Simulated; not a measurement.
LiBe: the effect of target pressure

The system is LiBe.

```
Be Li
1.0
     2.81115    0.00000    0.00000
     0.00000    2.81115    0.00000
     0.00000    0.00000    2.81115
Be Li
1 1
Direct
  0.50000 0.50000 0.50000
  0.00000 0.00000 0.00000
```

The cell comes from a database or a generator and needn't be the stable form of this composition.

Alike in all runs:

```yaml
Program: an electronic-structure code
Task: relaxation of cell and atoms
Functional: PBE
Potentials_or_basis: built-in PAW
Cutoff: "420 eV (not typed: the program's choice for these potentials)"
k_mesh: 9 × 9 × 9
Occupations: fermi-dirac, width 0.05 eV
Spin: no spin polarisation
```

Each run relaxes the cell or the atoms first.

```tsv
target pressure	relaxed volume (Å³/atom)
0 GPa	11.19
2 GPa	10.76
5 GPa	?
10 GPa	9.57
20 GPa	8.62
30 GPa	7.95
```

Task: What does the run with target pressure 5 GPa give?

Result: Relaxed volume 10.24 Å³/atom.

Worked out: In Murnaghan's law V^(-B') rises as a straight line in P. The other rows fit best with B' = 3.0, V0 = 11.18 Å³/atom and B0 = 51 GPa, which gives 10.25 Å³/atom at 5 GPa, against the run's 10.24.

Caveats: the plane-wave basis is chosen anew once the cell has moved, so the energies of steps on either side of that aren't comparable; the volume moved by over 15 % (some runs).

Time and hardware: 6 timed runs behind this (PBE cell relaxation; inputs of 2 atoms) took 1.5 to 2.3 s of wall time each (median 1.9 s), on 2 threads of Arm Neoverse V1. Launch command: `dft run input.yaml --threads 2 --pin off --max-ram 5632MiB --backend cpu --events-out ev --progress --plain --runs-dir out`. The hosts were shared with other jobs. The program was a development build.
